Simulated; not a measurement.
The system is InPt.

```
CELL_PARAMETERS angstrom
1.58244 0.91362 4.32863
-1.58244 0.91362 4.32863
0.00000 -1.82725 4.32863
ATOMIC_POSITIONS crystal
Pt 0.00000 0.00000 0.00000
In 0.50000 0.50000 0.50000
```

The cell comes from a database or a generator and needn't be the stable form of this composition.

- Program: an electronic-structure code
- Task: relaxation of cell and atoms
- Functional: HSE06
- Potentials or basis: built-in PAW
- Cutoff: 420 eV (not typed: the program's choice for these potentials)
- k mesh: 5 × 5 × 5
- Occupations: fermi-dirac, width 0.05 eV
- Spin: no spin polarisation

At the start: volume 18.77 Å³/atom.

Where does the relaxation end?

It ends after 5 steps and the volume is 18.17 Å³/atom (-3.2 %); space group R-3m (No. 166, to 0.05 Å).

The path:
```
step  energy change (eV)  largest force (eV/Å)  volume (Å³)
   1              0.0000                0.0000        37.55
   2             -0.0199                0.0000        36.51
   3             -0.0205                0.0000        36.32
   4             -0.0205                0.0000        36.34
   5             -0.0199                0.0000        36.34
```

Final structure:
```cif
data_structure
_symmetry_space_group_name_H-M 'P 1'
_symmetry_Int_Tables_number 1
_cell_length_a 4.6278
_cell_length_b 4.6278
_cell_length_c 4.6278
_cell_angle_alpha 39.653
_cell_angle_beta 39.653
_cell_angle_gamma 39.653
_cell_volume 36.34
loop_
_atom_site_label
_atom_site_type_symbol
_atom_site_fract_x
_atom_site_fract_y
_atom_site_fract_z
_atom_site_occupancy
Pt1 Pt 0.00000 0.00000 0.00000 1
In1 In 0.50000 0.50000 0.50000 1
```

Caveat: the k mesh is coarse (spacing up to 0.47 Å⁻¹), so the values aren't converged, least of all with exact exchange; the plane-wave basis is chosen anew once the cell has moved, so the energies of steps on either side of that aren't comparable; the PAW data sets come from PBE, with cores solved anew for the run's functional, which leaves a small shift of forces and pressure.

Timing: the HSE06 cell relaxation behind this (2 atoms in its input) took 56 s of wall time on one NVIDIA H100 GPU, with 2 threads of AMD EPYC 7R13 (Zen 3). The host was shared with other jobs. The program was a development build.
